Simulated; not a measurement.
# MoHO (quartet): PBE, r2SCAN, PBE0, B3LYP, BHLYP, wB97M-V, B2PLYP over vertical spin and charge gaps, def2-TZVPP

How well do these functionals follow the top wave-function level for MoHO (quartet) over vertical spin and charge gaps?

The runs use an electronic-structure code, Gaussian basis; def2-TZVPP, all electrons in the functionals, frozen cores in the correlation of double hybrids and RPA.

The runs, in order: PBE, r2SCAN, PBE0, B3LYP, BHLYP, wB97M-V, B2PLYP, at charge 0, quartet; charge 0, doublet; charge 0, sextet; charge 1, triplet; charge 1, quintet (not every functional at every point).

5 further runs of the same task are left out: 1 for a known fault of the program, 1 that didn't finish, 3 set aside as unsound or not needed.

## 1. The geometry

The geometry is a PBE0/def2-TZVP stationary point (not a proven minimum). No spin-orbit coupling is included. Elements past krypton take def2 core potentials.

3 atoms, charge 0, spin multiplicity 4.

Atoms are counted from 1 here; the program's logs count them from 0.

Bond lengths: Mo1–O2 1.664 Å, Mo1–H3 1.736 Å. Angles: O2–Mo1–H3 119.1°.

No dispersion term is added; wB97M-V holds VV10 nonlocal correlation. B3LYP takes the VWN-RPA correlation.

The geometry shown and the zero of energy belong to the point charge 0, quartet. The yardstick, UCCSD(T), and other wave-function levels (R restricted, U unrestricted, valence and pair active spaces) come from earlier runs.

## 2. PBE, charge 0, quartet

Contents of in.yaml:

```yaml
crystal:
  periodic: [false, false, false]
  atoms:
    - {symbol: Mo, position_ang: [0.000000, -0.034652, 0.225883]}
    - {symbol: O, position_ang: [0.000000, 0.119816, -1.430599]}
    - {symbol: H, position_ang: [0.000000, 1.396431, 1.207924]}
basis:
  gaussian: {orbitals: def2-TZVPP}
magnetization: {spin_polarized: true, initial_magnetization: 3}
hamiltonian: {xc: {name: PBE}}
output: {orbitals: {seedname: orbitals}}
```

Launch:

```sh
$ dft run in.yaml --threads 2 --pin off --events-out ev --progress --plain --max-ram 24576MiB --backend cuda --devices 0, --max-vram 18GiB
```

Standard output (excerpt; [...] marks lines left out):

```text
Functional definition: PBE
  name "PBE"
  cite "Perdew, Burke & Ernzerhof, Phys. Rev. Lett. 77, 3865 (1996) doi:10.1103/PhysRevLett.77.3865"
  parent pbe
[...]
509 factors; their error is unknown
[...]
mean field -3917.74342093 eV, -143.9744151771 hartree, gradient 1.8e-5 eV, S^2 3.772028; 6 other end points of the search recorded, 0 dependent functions left out
reference -3917.74347391 eV, -143.9744171244 hartree; 13, 10 occupied and 88, 91 virtual orbitals, 509 factors
Total energy: -3917.74347391 eV, -143.9744171244 hartree
```

Run time: 15 s. Hardware: 1 × H100 (card shared with other runs) with 2 threads of AMD EPYC 7R13, shared host; peak host memory 0.75 GiB.

From the report: ⟨S²⟩ of the determinant 3.772 (pure quartet: 3.75).

## 3. PBE, charge 0, doublet

in.yaml, as its differences from that of step 2:

```diff
@@ -8,3 +8,3 @@
   gaussian: {orbitals: def2-TZVPP}
-magnetization: {spin_polarized: true, initial_magnetization: 3}
+magnetization: {spin_polarized: true, initial_magnetization: 1}
 hamiltonian: {xc: {name: PBE}}
```

Launched as before.

Standard output (excerpt; [...] marks lines left out):

```text
Functional definition: PBE
  name "PBE"
  cite "Perdew, Burke & Ernzerhof, Phys. Rev. Lett. 77, 3865 (1996) doi:10.1103/PhysRevLett.77.3865"
  parent pbe
[...]
509 factors; their error is unknown
[...]
mean field -3917.32666143 eV, -143.9590995481 hartree, gradient 3.2e-6 eV, S^2 1.522301; 4 other end points of the search recorded, 0 dependent functions left out
reference -3917.32671090 eV, -143.9591013662 hartree; 12, 11 occupied and 89, 90 virtual orbitals, 509 factors
Total energy: -3917.32671090 eV, -143.9591013662 hartree
```

Run time: 7.5 s. Hardware: 1 × H100 (card shared with other runs) with 2 threads of AMD EPYC 7R13, shared host; peak host memory 0.77 GiB.

From the report: ⟨S²⟩ of the determinant 1.522 (pure doublet: 0.75). The determinant is far from a pure spin state, so its energy mixes those of several spin states (harmless only where they are near-degenerate, as at dissociation).

From charge 0, quartet: +0.417 eV.

## 4. PBE, charge 0, sextet

in.yaml, as its differences from that of step 3:

```diff
@@ -8,3 +8,3 @@
   gaussian: {orbitals: def2-TZVPP}
-magnetization: {spin_polarized: true, initial_magnetization: 1}
+magnetization: {spin_polarized: true, initial_magnetization: 5}
 hamiltonian: {xc: {name: PBE}}
```

Launched as before.

Standard output (excerpt; [...] marks lines left out):

```text
Functional definition: PBE
  name "PBE"
  cite "Perdew, Burke & Ernzerhof, Phys. Rev. Lett. 77, 3865 (1996) doi:10.1103/PhysRevLett.77.3865"
  parent pbe
[...]
509 factors; their error is unknown
[...]
mean field -3914.05734872 eV, -143.8389545220 hartree, gradient 1.3e-5 eV, S^2 8.756051; 11 other end points of the search recorded, 0 dependent functions left out
reference -3914.05740551 eV, -143.8389566092 hartree; 14, 9 occupied and 87, 92 virtual orbitals, 509 factors
Total energy: -3914.05740551 eV, -143.8389566092 hartree
```

It took 5.5 s on 1 × H100 (card shared with other runs) with 2 threads of AMD EPYC 7R13, shared host; peak host memory 0.75 GiB.

From the report: ⟨S²⟩ of the determinant 8.756 (pure sextet: 8.75).

From charge 0, quartet: +3.686 eV.

## 5. PBE, charge 1, triplet

in.yaml, as its differences from that of step 4:

```diff
@@ -8,3 +8,4 @@
   gaussian: {orbitals: def2-TZVPP}
-magnetization: {spin_polarized: true, initial_magnetization: 5}
+total_charge: 1
+magnetization: {spin_polarized: true, initial_magnetization: 2}
 hamiltonian: {xc: {name: PBE}}
```

The command is unchanged.

Standard output (excerpt; [...] marks lines left out):

```text
Functional definition: PBE
  name "PBE"
  cite "Perdew, Burke & Ernzerhof, Phys. Rev. Lett. 77, 3865 (1996) doi:10.1103/PhysRevLett.77.3865"
  parent pbe
[...]
509 factors; their error is unknown
[...]
mean field -3909.72460478 eV, -143.6797291193 hartree, gradient 1.1e-5 eV, S^2 2.033016; 7 other end points of the search recorded, 0 dependent functions left out
reference -3909.72463835 eV, -143.6797303529 hartree; 12, 10 occupied and 89, 91 virtual orbitals, 509 factors
Total energy: -3909.72463835 eV, -143.6797303529 hartree
```

It took 11 s on 1 × H100 (card shared with other runs) with 2 threads of AMD EPYC 7R13, shared host; peak host memory 0.75 GiB.

From the report: ⟨S²⟩ of the determinant 2.033 (pure triplet: 2.00).

From charge 0, quartet: +8.019 eV.

## 6. PBE, charge 1, quintet

in.yaml, as its differences from that of step 5:

```diff
@@ -9,3 +9,3 @@
 total_charge: 1
-magnetization: {spin_polarized: true, initial_magnetization: 2}
+magnetization: {spin_polarized: true, initial_magnetization: 4}
 hamiltonian: {xc: {name: PBE}}
```

The command is unchanged.

Standard output (excerpt; [...] marks lines left out):

```text
Functional definition: PBE
  name "PBE"
  cite "Perdew, Burke & Ernzerhof, Phys. Rev. Lett. 77, 3865 (1996) doi:10.1103/PhysRevLett.77.3865"
  parent pbe
[...]
509 factors; their error is unknown
[...]
mean field -3906.91195976 eV, -143.5763663212 hartree, gradient 1.8e-5 eV, S^2 6.016384; 7 other end points of the search recorded, 0 dependent functions left out
reference -3906.91200233 eV, -143.5763678855 hartree; 13, 9 occupied and 88, 92 virtual orbitals, 509 factors
Total energy: -3906.91200233 eV, -143.5763678855 hartree
```

Wall time 16 s (1 × H100 (card shared with other runs) with 2 threads of AMD EPYC 7R13, shared host); peak host memory 0.75 GiB.

From the report: ⟨S²⟩ of the determinant 6.016 (pure quintet: 6.00).

From charge 0, quartet: +10.831 eV.

## 7. r2SCAN, charge 0, quartet

in.yaml, as its differences from that of step 6:

```diff
@@ -8,5 +8,3 @@
   gaussian: {orbitals: def2-TZVPP}
-total_charge: 1
-magnetization: {spin_polarized: true, initial_magnetization: 4}
-hamiltonian: {xc: {name: PBE}}
-output: {orbitals: {seedname: orbitals}}
+magnetization: {spin_polarized: true, initial_magnetization: 3}
+hamiltonian: {xc: {name: r2SCAN}}
```

Launched as before.

Standard output (excerpt; [...] marks lines left out):

```text
Functional definition: r2SCAN
  name "r2SCAN"
  cite "Furness, Kaplan, Ning, Perdew & Sun, J. Phys. Chem. Lett. 11, 8208 (2020) doi:10.1021/acs.jpclett.0c02405"
  cite "Furness, Kaplan, Ning, Perdew & Sun, J. Phys. Chem. Lett. 11, 9248 (2020) doi:10.1021/acs.jpclett.0c03077"
  parent r2scan
[...]
509 factors; their error is unknown
[...]
mean field -3919.11276967 eV, -144.0247378155 hartree, gradient 7.0e-5 eV, S^2 3.787679; 5 other end points of the search recorded, 0 dependent functions left out
reference -3919.11279416 eV, -144.0247387155 hartree; 13, 10 occupied and 88, 91 virtual orbitals, 509 factors
Total energy: -3919.11279416 eV, -144.0247387155 hartree
```

It took 9.5 s on 1 × H100 (card shared with other runs) with 2 threads of AMD EPYC 7R13, shared host; peak host memory 0.79 GiB.

From the report: ⟨S²⟩ of the determinant 3.788 (pure quartet: 3.75).

## 8. r2SCAN, charge 0, doublet

in.yaml, as its differences from that of step 7:

```diff
@@ -8,3 +8,3 @@
   gaussian: {orbitals: def2-TZVPP}
-magnetization: {spin_polarized: true, initial_magnetization: 3}
+magnetization: {spin_polarized: true, initial_magnetization: 1}
 hamiltonian: {xc: {name: r2SCAN}}
```

The command is unchanged.

Standard output (excerpt; [...] marks lines left out):

```text
Functional definition: r2SCAN
  name "r2SCAN"
  cite "Furness, Kaplan, Ning, Perdew & Sun, J. Phys. Chem. Lett. 11, 8208 (2020) doi:10.1021/acs.jpclett.0c02405"
  cite "Furness, Kaplan, Ning, Perdew & Sun, J. Phys. Chem. Lett. 11, 9248 (2020) doi:10.1021/acs.jpclett.0c03077"
  parent r2scan
[...]
509 factors; their error is unknown
[...]
mean field -3918.57878009 eV, -144.0051140603 hartree, gradient 7.6e-6 eV, S^2 1.610575; 7 other end points of the search recorded, 0 dependent functions left out
reference -3918.57880562 eV, -144.0051149984 hartree; 12, 11 occupied and 89, 90 virtual orbitals, 509 factors
Total energy: -3918.57880562 eV, -144.0051149984 hartree
```

Wall time 20 s (1 × H100 (card shared with other runs) with 2 threads of AMD EPYC 7R13, shared host); peak host memory 0.8 GiB.

From the report: ⟨S²⟩ of the determinant 1.611 (pure doublet: 0.75). The determinant is far from a pure spin state, so its energy mixes those of several spin states (harmless only where they are near-degenerate, as at dissociation).

From charge 0, quartet: +0.534 eV.

## 9. r2SCAN, charge 0, sextet

in.yaml, as its differences from that of step 8:

```diff
@@ -8,3 +8,3 @@
   gaussian: {orbitals: def2-TZVPP}
-magnetization: {spin_polarized: true, initial_magnetization: 1}
+magnetization: {spin_polarized: true, initial_magnetization: 5}
 hamiltonian: {xc: {name: r2SCAN}}
```

Launched as before.

Standard output (excerpt; [...] marks lines left out):

```text
Functional definition: r2SCAN
  name "r2SCAN"
  cite "Furness, Kaplan, Ning, Perdew & Sun, J. Phys. Chem. Lett. 11, 8208 (2020) doi:10.1021/acs.jpclett.0c02405"
  cite "Furness, Kaplan, Ning, Perdew & Sun, J. Phys. Chem. Lett. 11, 9248 (2020) doi:10.1021/acs.jpclett.0c03077"
  parent r2scan
[...]
509 factors; their error is unknown
[...]
mean field -3915.54106386 eV, -143.8934800478 hartree, gradient 9.3e-6 eV, S^2 8.761600; 9 other end points of the search recorded, 0 dependent functions left out
reference -3915.54109255 eV, -143.8934811022 hartree; 14, 9 occupied and 87, 92 virtual orbitals, 509 factors
Total energy: -3915.54109255 eV, -143.8934811022 hartree
```

Run time: 12 s. Hardware: 1 × H100 (card shared with other runs) with 2 threads of AMD EPYC 7R13, shared host; peak host memory 0.79 GiB.

From the report: ⟨S²⟩ of the determinant 8.762 (pure sextet: 8.75).

From charge 0, quartet: +3.572 eV.

## 10. r2SCAN, charge 1, triplet

in.yaml, as its differences from that of step 9:

```diff
@@ -8,3 +8,4 @@
   gaussian: {orbitals: def2-TZVPP}
-magnetization: {spin_polarized: true, initial_magnetization: 5}
+total_charge: 1
+magnetization: {spin_polarized: true, initial_magnetization: 2}
 hamiltonian: {xc: {name: r2SCAN}}
```

Same command.

Standard output (excerpt; [...] marks lines left out):

```text
Functional definition: r2SCAN
  name "r2SCAN"
  cite "Furness, Kaplan, Ning, Perdew & Sun, J. Phys. Chem. Lett. 11, 8208 (2020) doi:10.1021/acs.jpclett.0c02405"
  cite "Furness, Kaplan, Ning, Perdew & Sun, J. Phys. Chem. Lett. 11, 9248 (2020) doi:10.1021/acs.jpclett.0c03077"
  parent r2scan
[...]
509 factors; their error is unknown
[...]
mean field -3910.89906961 eV, -143.7228899055 hartree, gradient 3.0e-5 eV, S^2 2.069325; 1 other end points of the search recorded, 0 dependent functions left out
reference -3910.89907853 eV, -143.7228902335 hartree; 12, 10 occupied and 89, 91 virtual orbitals, 509 factors
Total energy: -3910.89907853 eV, -143.7228902335 hartree
```

Wall time 6.5 s (1 × H100 (card shared with other runs) with 2 threads of AMD EPYC 7R13, shared host); peak host memory 0.78 GiB.

From the report: ⟨S²⟩ of the determinant 2.069 (pure triplet: 2.00).

From charge 0, quartet: +8.214 eV.

## 11. r2SCAN, charge 1, quintet

in.yaml, as its differences from that of step 10:

```diff
@@ -9,3 +9,3 @@
 total_charge: 1
-magnetization: {spin_polarized: true, initial_magnetization: 2}
+magnetization: {spin_polarized: true, initial_magnetization: 4}
 hamiltonian: {xc: {name: r2SCAN}}
```

Same command.

Standard output (excerpt; [...] marks lines left out):

```text
Functional definition: r2SCAN
  name "r2SCAN"
  cite "Furness, Kaplan, Ning, Perdew & Sun, J. Phys. Chem. Lett. 11, 8208 (2020) doi:10.1021/acs.jpclett.0c02405"
  cite "Furness, Kaplan, Ning, Perdew & Sun, J. Phys. Chem. Lett. 11, 9248 (2020) doi:10.1021/acs.jpclett.0c03077"
  parent r2scan
[...]
509 factors; their error is unknown
[...]
mean field -3908.26808498 eV, -143.6262030037 hartree, gradient 4.0e-5 eV, S^2 6.030802; 5 other end points of the search recorded, 0 dependent functions left out
reference -3908.26809620 eV, -143.6262034162 hartree; 13, 9 occupied and 88, 92 virtual orbitals, 509 factors
Total energy: -3908.26809620 eV, -143.6262034162 hartree
```

Run time: 9 s. Hardware: 1 × H100 (card shared with other runs) with 2 threads of AMD EPYC 7R13, shared host; peak host memory 0.79 GiB.

From the report: ⟨S²⟩ of the determinant 6.031 (pure quintet: 6.00).

From charge 0, quartet: +10.845 eV.

## 12. PBE0, charge 0, quartet

in.yaml, as its differences from that of step 11:

```diff
@@ -8,4 +8,4 @@
   gaussian: {orbitals: def2-TZVPP}
-total_charge: 1
-magnetization: {spin_polarized: true, initial_magnetization: 4}
-hamiltonian: {xc: {name: r2SCAN}}
+magnetization: {spin_polarized: true, initial_magnetization: 3}
+hamiltonian: {xc: {name: PBE0}}
+output: {orbitals: {seedname: orbitals}}
```

Same command.

Standard output (excerpt; [...] marks lines left out):

```text
Functional definition: PBE0
  name "PBE0"
  cite "Adamo & Barone, J. Chem. Phys. 110, 6158 (1999) doi:10.1063/1.478522"
  cite "Perdew, Burke & Ernzerhof, Phys. Rev. Lett. 77, 3865 (1996) doi:10.1103/PhysRevLett.77.3865"
  parent pbe
[...]
579 factors; their error is unknown
[...]
mean field -3916.37799538 eV, -143.9242367138 hartree, gradient 2.5e-5 eV, S^2 3.783998; 1 other end points of the search recorded, 0 dependent functions left out
reference -3916.37803488 eV, -143.9242381656 hartree; 13, 10 occupied and 88, 91 virtual orbitals, 579 factors
Total energy: -3916.37803488 eV, -143.9242381656 hartree
```

Wall time 9.5 s (1 × H100 (card shared with other runs) with 2 threads of AMD EPYC 7R13, shared host); peak host memory 0.77 GiB.

From the report: ⟨S²⟩ of the determinant 3.784 (pure quartet: 3.75).

## 13. PBE0, charge 0, doublet

in.yaml, as its differences from that of step 12:

```diff
@@ -8,3 +8,3 @@
   gaussian: {orbitals: def2-TZVPP}
-magnetization: {spin_polarized: true, initial_magnetization: 3}
+magnetization: {spin_polarized: true, initial_magnetization: 1}
 hamiltonian: {xc: {name: PBE0}}
```

Launched as before.

Standard output (excerpt; [...] marks lines left out):

```text
Functional definition: PBE0
  name "PBE0"
  cite "Adamo & Barone, J. Chem. Phys. 110, 6158 (1999) doi:10.1063/1.478522"
  cite "Perdew, Burke & Ernzerhof, Phys. Rev. Lett. 77, 3865 (1996) doi:10.1103/PhysRevLett.77.3865"
  parent pbe
[...]
579 factors; their error is unknown
[...]
mean field -3915.86528634 eV, -143.9053950043 hartree, gradient 5.2e-6 eV, S^2 1.536713; 10 other end points of the search recorded, 0 dependent functions left out
reference -3915.86532378 eV, -143.9053963801 hartree; 12, 11 occupied and 89, 90 virtual orbitals, 579 factors
Total energy: -3915.86532378 eV, -143.9053963801 hartree
```

Wall time 21 s (1 × H100 (card shared with other runs) with 2 threads of AMD EPYC 7R13, shared host); peak host memory 0.77 GiB.

From the report: ⟨S²⟩ of the determinant 1.537 (pure doublet: 0.75). The determinant is far from a pure spin state, so its energy mixes those of several spin states (harmless only where they are near-degenerate, as at dissociation).

From charge 0, quartet: +0.513 eV.

## 14. PBE0, charge 0, sextet

in.yaml, as its differences from that of step 13:

```diff
@@ -8,3 +8,3 @@
   gaussian: {orbitals: def2-TZVPP}
-magnetization: {spin_polarized: true, initial_magnetization: 1}
+magnetization: {spin_polarized: true, initial_magnetization: 5}
 hamiltonian: {xc: {name: PBE0}}
```

The command is unchanged.

Standard output (excerpt; [...] marks lines left out):

```text
Functional definition: PBE0
  name "PBE0"
  cite "Adamo & Barone, J. Chem. Phys. 110, 6158 (1999) doi:10.1063/1.478522"
  cite "Perdew, Burke & Ernzerhof, Phys. Rev. Lett. 77, 3865 (1996) doi:10.1103/PhysRevLett.77.3865"
  parent pbe
[...]
579 factors; their error is unknown
[...]
mean field -3912.72492790 eV, -143.7899889602 hartree, gradient 3.4e-5 eV, S^2 8.762602; 5 other end points of the search recorded, 0 dependent functions left out
reference -3912.72497119 eV, -143.7899905510 hartree; 14, 9 occupied and 87, 92 virtual orbitals, 579 factors
Total energy: -3912.72497119 eV, -143.7899905510 hartree
```

Wall time 16 s (1 × H100 (card shared with other runs) with 2 threads of AMD EPYC 7R13, shared host); peak host memory 0.78 GiB.

From the report: ⟨S²⟩ of the determinant 8.763 (pure sextet: 8.75).

From charge 0, quartet: +3.653 eV.

## 15. PBE0, charge 1, triplet

in.yaml, as its differences from that of step 14:

```diff
@@ -8,3 +8,4 @@
   gaussian: {orbitals: def2-TZVPP}
-magnetization: {spin_polarized: true, initial_magnetization: 5}
+total_charge: 1
+magnetization: {spin_polarized: true, initial_magnetization: 2}
 hamiltonian: {xc: {name: PBE0}}
```

The command is unchanged.

Standard output (excerpt; [...] marks lines left out):

```text
Functional definition: PBE0
  name "PBE0"
  cite "Adamo & Barone, J. Chem. Phys. 110, 6158 (1999) doi:10.1063/1.478522"
  cite "Perdew, Burke & Ernzerhof, Phys. Rev. Lett. 77, 3865 (1996) doi:10.1103/PhysRevLett.77.3865"
  parent pbe
[...]
579 factors; their error is unknown
[...]
mean field -3908.23273633 eV, -143.6249039649 hartree, gradient 6.5e-5 eV, S^2 2.056010; 2 other end points of the search recorded, 0 dependent functions left out
reference -3908.23275994 eV, -143.6249048326 hartree; 12, 10 occupied and 89, 91 virtual orbitals, 579 factors
Total energy: -3908.23275994 eV, -143.6249048326 hartree
```

Run time: 6.5 s. Hardware: 1 × H100 (card shared with other runs) with 2 threads of AMD EPYC 7R13, shared host; peak host memory 0.77 GiB.

From the report: ⟨S²⟩ of the determinant 2.056 (pure triplet: 2.00).

From charge 0, quartet: +8.145 eV.

[end of part 1 of 3]
